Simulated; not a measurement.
## Molecular dynamics of Y2AlSi2

Input:

```yaml
crystal:
  lattice:
    - [8.361469, 0.0, 0.0]
    - [0.0, 5.933546, 0.0]
    - [0.0, 0.0, 8.942643]
  atoms:
    - { symbol: "Y", position: [0.25, 0.0, 0.28855] }
    - { symbol: "Y", position: [0.0, 0.5, 0.21145] }
    - { symbol: Al, position: [0.0, 0.0, 0.0] }
    - { symbol: Si, position: [0.25, 0.2898, 0.0] }
    - { symbol: Si, position: [0.0, 0.2102, 0.5] }
    - { symbol: "Y", position: [0.75, 0.0, 0.28855] }
    - { symbol: "Y", position: [0.5, 0.5, 0.21145] }
    - { symbol: Al, position: [0.5, 0.0, 0.0] }
    - { symbol: Si, position: [0.75, 0.2898, 0.0] }
    - { symbol: Si, position: [0.5, 0.2102, 0.5] }
    - { symbol: "Y", position: [0.5, 0.5, 0.78855] }
    - { symbol: "Y", position: [0.25, 0.0, 0.71145] }
    - { symbol: Al, position: [0.25, 0.5, 0.5] }
    - { symbol: Si, position: [0.5, 0.7898, 0.5] }
    - { symbol: Si, position: [0.25, 0.7102, 0.0] }
    - { symbol: "Y", position: [0.0, 0.5, 0.78855] }
    - { symbol: "Y", position: [0.75, 0.0, 0.71145] }
    - { symbol: Al, position: [0.75, 0.5, 0.5] }
    - { symbol: Si, position: [0.0, 0.7898, 0.5] }
    - { symbol: Si, position: [0.75, 0.7102, 0.0] }
basis:
  ecutwfc: 420.0
kpoints:
  mp_grid: { grid: [2, 2, 1] }
hamiltonian:
  xc: lda
scf:
  occupations: { method: fermi_dirac, width: 0.36 }
  lower_state_search: "off"
md:
  timestep: 2.25
  n_steps: 80
  ensemble: nvt_langevin
  temperature: 4200.0
  initial_velocities: maxwell_boltzmann
  seed: 214391
  friction: 0.02
```

Command:

```bash
$ dft run input.yaml --threads 1 --pin off --max-ram 3072MiB --backend cpu --events-out ev --progress --plain --runs-dir out
```

It starts from an unrelaxed structure (largest force component 0.20 eV/Å).

Output, in part (step lines):

```
md step     0: t =     0.00 fs  T =  3990.0 K  F+E_penalty+E_count = -36900.60922636 eV  E_kin = 10.314948 eV  (7 SCF iters)
md step     1: t =     2.25 fs  T =  3941.0 K  F+E_penalty+E_count = -36900.56005284 eV  E_kin = 10.188197 eV  (7 SCF iters)
md step     2: t =     4.50 fs  T =  4650.6 K  F+E_penalty+E_count = -36900.36991657 eV  E_kin = 12.022670 eV  (7 SCF iters)
md step     3: t =     6.75 fs  T =  4977.6 K  F+E_penalty+E_count = -36900.01997165 eV  E_kin = 12.868190 eV  (7 SCF iters)
md step     4: t =     9.00 fs  T =  4835.6 K  F+E_penalty+E_count = -36899.53212476 eV  E_kin = 12.501050 eV  (7 SCF iters)
md step     5: t =    11.25 fs  T =  4631.7 K  F+E_penalty+E_count = -36898.93338269 eV  E_kin = 11.973982 eV  (6 SCF iters)
md step     6: t =    13.50 fs  T =  4289.9 K  F+E_penalty+E_count = -36898.29526968 eV  E_kin = 11.090154 eV  (6 SCF iters)
md step     7: t =    15.75 fs  T =  3818.2 K  F+E_penalty+E_count = -36897.65435915 eV  E_kin = 9.870913 eV  (6 SCF iters)
md step     8: t =    18.00 fs  T =  3462.6 K  F+E_penalty+E_count = -36897.03332848 eV  E_kin = 8.951437 eV  (6 SCF iters)
md step     9: t =    20.25 fs  T =  3500.2 K  F+E_penalty+E_count = -36896.46143542 eV  E_kin = 9.048721 eV  (6 SCF iters)
md step    10: t =    22.50 fs  T =  3484.3 K  F+E_penalty+E_count = -36895.96473472 eV  E_kin = 9.007570 eV  (7 SCF iters)
md step    11: t =    24.75 fs  T =  3581.1 K  F+E_penalty+E_count = -36895.48838166 eV  E_kin = 9.257978 eV  (6 SCF iters)
md step    12: t =    27.00 fs  T =  3574.8 K  F+E_penalty+E_count = -36894.93286036 eV  E_kin = 9.241455 eV  (6 SCF iters)
md step    13: t =    29.25 fs  T =  3281.7 K  F+E_penalty+E_count = -36894.31536357 eV  E_kin = 8.483735 eV  (6 SCF iters)
md step    14: t =    31.50 fs  T =  3457.7 K  F+E_penalty+E_count = -36893.70906169 eV  E_kin = 8.938848 eV  (6 SCF iters)
md step    15: t =    33.75 fs  T =  3415.2 K  F+E_penalty+E_count = -36893.15485419 eV  E_kin = 8.828948 eV  (6 SCF iters)
md step    16: t =    36.00 fs  T =  3374.7 K  F+E_penalty+E_count = -36892.67626679 eV  E_kin = 8.724289 eV  (6 SCF iters)
md step    17: t =    38.25 fs  T =  3656.5 K  F+E_penalty+E_count = -36892.24127609 eV  E_kin = 9.452780 eV  (6 SCF iters)
md step    18: t =    40.50 fs  T =  3684.8 K  F+E_penalty+E_count = -36891.84133071 eV  E_kin = 9.526072 eV  (6 SCF iters)
md step    19: t =    42.75 fs  T =  3171.3 K  F+E_penalty+E_count = -36891.48062957 eV  E_kin = 8.198493 eV  (6 SCF iters)
md step    20: t =    45.00 fs  T =  3064.2 K  F+E_penalty+E_count = -36891.14658707 eV  E_kin = 7.921527 eV  (7 SCF iters)
md step    21: t =    47.25 fs  T =  3149.1 K  F+E_penalty+E_count = -36890.84323146 eV  E_kin = 8.141156 eV  (6 SCF iters)
md step    22: t =    49.50 fs  T =  3064.9 K  F+E_penalty+E_count = -36890.56689961 eV  E_kin = 7.923456 eV  (6 SCF iters)
md step    23: t =    51.75 fs  T =  3320.0 K  F+E_penalty+E_count = -36890.38491318 eV  E_kin = 8.582869 eV  (6 SCF iters)
md step    24: t =    54.00 fs  T =  3290.0 K  F+E_penalty+E_count = -36890.32788499 eV  E_kin = 8.505320 eV  (6 SCF iters)
md step    25: t =    56.25 fs  T =  3397.6 K  F+E_penalty+E_count = -36890.37192537 eV  E_kin = 8.783569 eV  (6 SCF iters)
md step    26: t =    58.50 fs  T =  3198.3 K  F+E_penalty+E_count = -36890.43803813 eV  E_kin = 8.268140 eV  (6 SCF iters)
md step    27: t =    60.75 fs  T =  3005.9 K  F+E_penalty+E_count = -36890.46494845 eV  E_kin = 7.770870 eV  (6 SCF iters)
md step    28: t =    63.00 fs  T =  3033.9 K  F+E_penalty+E_count = -36890.48698022 eV  E_kin = 7.843254 eV  (6 SCF iters)
md step    29: t =    65.25 fs  T =  3008.4 K  F+E_penalty+E_count = -36890.48327570 eV  E_kin = 7.777194 eV  (6 SCF iters)
md step    30: t =    67.50 fs  T =  3364.7 K  F+E_penalty+E_count = -36890.33924983 eV  E_kin = 8.698509 eV  (8 SCF iters)
md step    31: t =    69.75 fs  T =  3484.9 K  F+E_penalty+E_count = -36890.07618328 eV  E_kin = 9.009250 eV  (6 SCF iters)
md step    32: t =    72.00 fs  T =  3051.6 K  F+E_penalty+E_count = -36889.84228892 eV  E_kin = 7.889009 eV  (6 SCF iters)
md step    33: t =    74.25 fs  T =  2798.7 K  F+E_penalty+E_count = -36889.69799961 eV  E_kin = 7.235303 eV  (6 SCF iters)
md step    34: t =    76.50 fs  T =  2963.8 K  F+E_penalty+E_count = -36889.66813453 eV  E_kin = 7.662129 eV  (6 SCF iters)
md step    35: t =    78.75 fs  T =  3174.2 K  F+E_penalty+E_count = -36889.76056776 eV  E_kin = 8.206050 eV  (6 SCF iters)
md step    36: t =    81.00 fs  T =  3297.3 K  F+E_penalty+E_count = -36889.92269497 eV  E_kin = 8.524064 eV  (6 SCF iters)
md step    37: t =    83.25 fs  T =  3704.0 K  F+E_penalty+E_count = -36890.21125542 eV  E_kin = 9.575640 eV  (6 SCF iters)
md step    38: t =    85.50 fs  T =  3962.2 K  F+E_penalty+E_count = -36890.56292621 eV  E_kin = 10.243013 eV  (6 SCF iters)
md step    39: t =    87.75 fs  T =  4590.5 K  F+E_penalty+E_count = -36890.81821425 eV  E_kin = 11.867481 eV  (6 SCF iters)
md step    40: t =    90.00 fs  T =  4424.1 K  F+E_penalty+E_count = -36890.83350865 eV  E_kin = 11.437248 eV  (8 SCF iters)
md step    41: t =    92.25 fs  T =  4826.2 K  F+E_penalty+E_count = -36890.59876571 eV  E_kin = 12.476616 eV  (6 SCF iters)
md step    42: t =    94.50 fs  T =  4932.2 K  F+E_penalty+E_count = -36890.17019830 eV  E_kin = 12.750632 eV  (6 SCF iters)
md step    43: t =    96.75 fs  T =  4532.4 K  F+E_penalty+E_count = -36889.65586473 eV  E_kin = 11.717071 eV  (6 SCF iters)
md step    44: t =    99.00 fs  T =  4034.9 K  F+E_penalty+E_count = -36889.15641219 eV  E_kin = 10.431042 eV  (6 SCF iters)
md step    45: t =   101.25 fs  T =  3777.1 K  F+E_penalty+E_count = -36888.62713163 eV  E_kin = 9.764654 eV  (6 SCF iters)
md step    46: t =   103.50 fs  T =  3519.4 K  F+E_penalty+E_count = -36888.08744798 eV  E_kin = 9.098462 eV  (6 SCF iters)
md step    47: t =   105.75 fs  T =  4001.9 K  F+E_penalty+E_count = -36887.63626173 eV  E_kin = 10.345806 eV  (6 SCF iters)
md step    48: t =   108.00 fs  T =  3746.3 K  F+E_penalty+E_count = -36887.36506607 eV  E_kin = 9.684955 eV  (7 SCF iters)
md step    49: t =   110.25 fs  T =  4066.0 K  F+E_penalty+E_count = -36887.37386957 eV  E_kin = 10.511391 eV  (7 SCF iters)
md step    50: t =   112.50 fs  T =  4127.8 K  F+E_penalty+E_count = -36887.52616822 eV  E_kin = 10.671109 eV  (8 SCF iters)
md step    51: t =   114.75 fs  T =  3903.6 K  F+E_penalty+E_count = -36887.68122678 eV  E_kin = 10.091650 eV  (6 SCF iters)
md step    52: t =   117.00 fs  T =  3907.1 K  F+E_penalty+E_count = -36887.81240999 eV  E_kin = 10.100588 eV  (6 SCF iters)
md step    53: t =   119.25 fs  T =  4763.0 K  F+E_penalty+E_count = -36887.99960861 eV  E_kin = 12.313357 eV  (7 SCF iters)
md step    54: t =   121.50 fs  T =  4932.7 K  F+E_penalty+E_count = -36888.10656734 eV  E_kin = 12.752116 eV  (6 SCF iters)
md step    55: t =   123.75 fs  T =  5403.8 K  F+E_penalty+E_count = -36888.09235427 eV  E_kin = 13.969784 eV  (6 SCF iters)
md step    56: t =   126.00 fs  T =  5429.3 K  F+E_penalty+E_count = -36888.06953108 eV  E_kin = 14.035934 eV  (6 SCF iters)
md step    57: t =   128.25 fs  T =  5272.4 K  F+E_penalty+E_count = -36887.92917443 eV  E_kin = 13.630283 eV  (6 SCF iters)
md step    58: t =   130.50 fs  T =  4676.8 K  F+E_penalty+E_count = -36887.64707686 eV  E_kin = 12.090391 eV  (6 SCF iters)
md step    59: t =   132.75 fs  T =  4988.3 K  F+E_penalty+E_count = -36887.36767194 eV  E_kin = 12.895853 eV  (6 SCF iters)
md step    60: t =   135.00 fs  T =  4831.0 K  F+E_penalty+E_count = -36887.22521420 eV  E_kin = 12.489000 eV  (8 SCF iters)
md step    61: t =   137.25 fs  T =  4831.4 K  F+E_penalty+E_count = -36887.25469181 eV  E_kin = 12.490167 eV  (6 SCF iters)
md step    62: t =   139.50 fs  T =  5308.2 K  F+E_penalty+E_count = -36887.44247682 eV  E_kin = 13.722888 eV  (6 SCF iters)
md step    63: t =   141.75 fs  T =  5920.6 K  F+E_penalty+E_count = -36887.69504421 eV  E_kin = 15.305836 eV  (7 SCF iters)
md step    64: t =   144.00 fs  T =  6057.5 K  F+E_penalty+E_count = -36887.86202202 eV  E_kin = 15.659930 eV  (6 SCF iters)
md step    65: t =   146.25 fs  T =  5935.9 K  F+E_penalty+E_count = -36887.80613494 eV  E_kin = 15.345616 eV  (6 SCF iters)
md step    66: t =   148.50 fs  T =  5006.7 K  F+E_penalty+E_count = -36887.50437511 eV  E_kin = 12.943240 eV  (6 SCF iters)
md step    67: t =   150.75 fs  T =  4883.8 K  F+E_penalty+E_count = -36887.12623880 eV  E_kin = 12.625632 eV  (7 SCF iters)
md step    68: t =   153.00 fs  T =  4369.0 K  F+E_penalty+E_count = -36886.73666148 eV  E_kin = 11.294629 eV  (6 SCF iters)
md step    69: t =   155.25 fs  T =  4177.3 K  F+E_penalty+E_count = -36886.37667575 eV  E_kin = 10.799199 eV  (6 SCF iters)
md step    70: t =   157.50 fs  T =  3841.2 K  F+E_penalty+E_count = -36886.17164676 eV  E_kin = 9.930315 eV  (8 SCF iters)
md step    71: t =   159.75 fs  T =  3541.0 K  F+E_penalty+E_count = -36886.10402138 eV  E_kin = 9.154242 eV  (6 SCF iters)
md step    72: t =   162.00 fs  T =  3946.3 K  F+E_penalty+E_count = -36886.12130469 eV  E_kin = 10.201955 eV  (6 SCF iters)
md step    73: t =   164.25 fs  T =  3731.4 K  F+E_penalty+E_count = -36886.20515775 eV  E_kin = 9.646329 eV  (6 SCF iters)
md step    74: t =   166.50 fs  T =  3825.1 K  F+E_penalty+E_count = -36886.28944648 eV  E_kin = 9.888624 eV  (6 SCF iters)
md step    75: t =   168.75 fs  T =  4096.1 K  F+E_penalty+E_count = -36886.31532627 eV  E_kin = 10.589171 eV  (7 SCF iters)
md step    76: t =   171.00 fs  T =  4471.3 K  F+E_penalty+E_count = -36886.31058376 eV  E_kin = 11.559301 eV  (7 SCF iters)
md step    77: t =   173.25 fs  T =  4498.9 K  F+E_penalty+E_count = -36886.27772283 eV  E_kin = 11.630590 eV  (6 SCF iters)
md step    78: t =   175.50 fs  T =  4619.2 K  F+E_penalty+E_count = -36886.23271053 eV  E_kin = 11.941619 eV  (6 SCF iters)
md step    79: t =   177.75 fs  T =  4568.2 K  F+E_penalty+E_count = -36886.20043646 eV  E_kin = 11.809628 eV  (6 SCF iters)
md step    80: t =   180.00 fs  T =  4255.3 K  F+E_penalty+E_count = -36886.16189141 eV  E_kin = 11.000760 eV  (8 SCF iters)
```

The run went to its last step. A run of 0.18 ps of so small a system gives no equilibrium averages. Limits of this set-up: coarse k mesh.

Mean squared displacements from the first frame to the last, about the centre of mass: Y 0.42 Å², Al 0.70 Å², Si 0.49 Å².

Last frame:

```xyz
20
Lattice="8.3615 0.0000 0.0000 0.0000 5.9335 0.0000 0.0000 0.0000 8.9426" Properties=species:S:1:pos:R:3
Y 1.820 0.336 2.948
Y -0.748 3.572 2.147
Al -0.038 0.493 0.085
Si 2.704 1.578 -0.226
Si -0.117 2.405 4.396
Y 5.429 0.211 2.733
Y 3.765 2.858 1.993
Al 3.837 -0.907 0.751
Si 6.072 1.863 0.572
Si 4.293 1.916 4.860
Y 3.740 3.736 6.941
Y 2.027 -0.128 6.822
Al 2.130 3.532 3.933
Si 3.492 5.485 4.627
Si 1.450 3.962 -0.131
Y -0.129 3.365 6.645
Y 6.661 1.325 6.735
Al 5.797 3.519 4.420
Si 0.465 5.218 4.478
Si 6.041 4.391 0.090
```

Time of the run: 9.3 min on 1 thread of Arm Neoverse V2, on a shared host, peak memory 0.75 GiB.
